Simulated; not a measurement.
# Al2Pd under changes of volume

One of the cells (17.107 Å³/atom); the others are scaled copies at fixed shape and fractional positions:

```
Pd Al
1.0
     0.00000    2.94954    2.94954
     2.94954    0.00000    2.94954
     2.94954    2.94954    0.00000
Pd Al
1 2
Direct
  0.00000 0.00000 0.00000
  0.75000 0.75000 0.75000
  0.25000 0.25000 0.25000
```

The cell comes from a database or a generator and needn't be the stable form of this composition.

* Program: an electronic-structure code
* Functional: PBEsol
* Potentials or basis: built-in PAW
* Cutoff: 420 eV (not typed: the program's choice for these potentials)
* k mesh: 8 × 8 × 8
* Occupations: fermi-dirac, width 0.05 eV
* Spin: no spin polarisation

| volume (Å³/atom) | energy over the lowest point (meV/atom) | pressure (GPa) |
| --- | --- | --- |
| 16.080 | 20.62 | 7.6 |
| 16.423 | 7.77 | 4.5 |
| 16.765 | 1.10 | 1.8 |
| 17.107 | 0.00 | -0.7 |
| 17.449 | 3.86 | -2.9 |
| 17.791 | 12.19 | -4.9 |
| 18.133 | ? | ? |

Question: What does the run at 18.133 Å³/atom give?

Answer: Energy over the lowest point 24.52 meV/atom; pressure -6.6 GPa.

Worked out: A Birch-Murnaghan fit of order 3 (a polynomial in V^(-2/3)) to the other rows has its minimum at 17.01 Å³/atom with B0 = V·E''(V) = 119 GPa and B' = 4.3. It gives 24.55 meV/atom at 18.133 Å³/atom, against the run's 24.52, and -dE/dV = -6.7 GPa, against -6.6.

Energies are extrapolated to zero smearing.

Caveats: the PAW data sets come from PBE, with cores solved anew for the run's functional, which leaves a small shift of forces and pressure.

Time and hardware: 7 timed runs behind this (PBEsol single point; inputs of 3 atoms) took 1.2 to 1.8 s of wall time each (median 1.4 s), on one thread of Intel Xeon at 2.3 GHz. Launch command: `dft run input.yaml --threads 1 --pin off --max-ram 3584MiB --backend cpu --events-out ev --progress --plain --runs-dir out`. The hosts were shared, and the program was a development build.
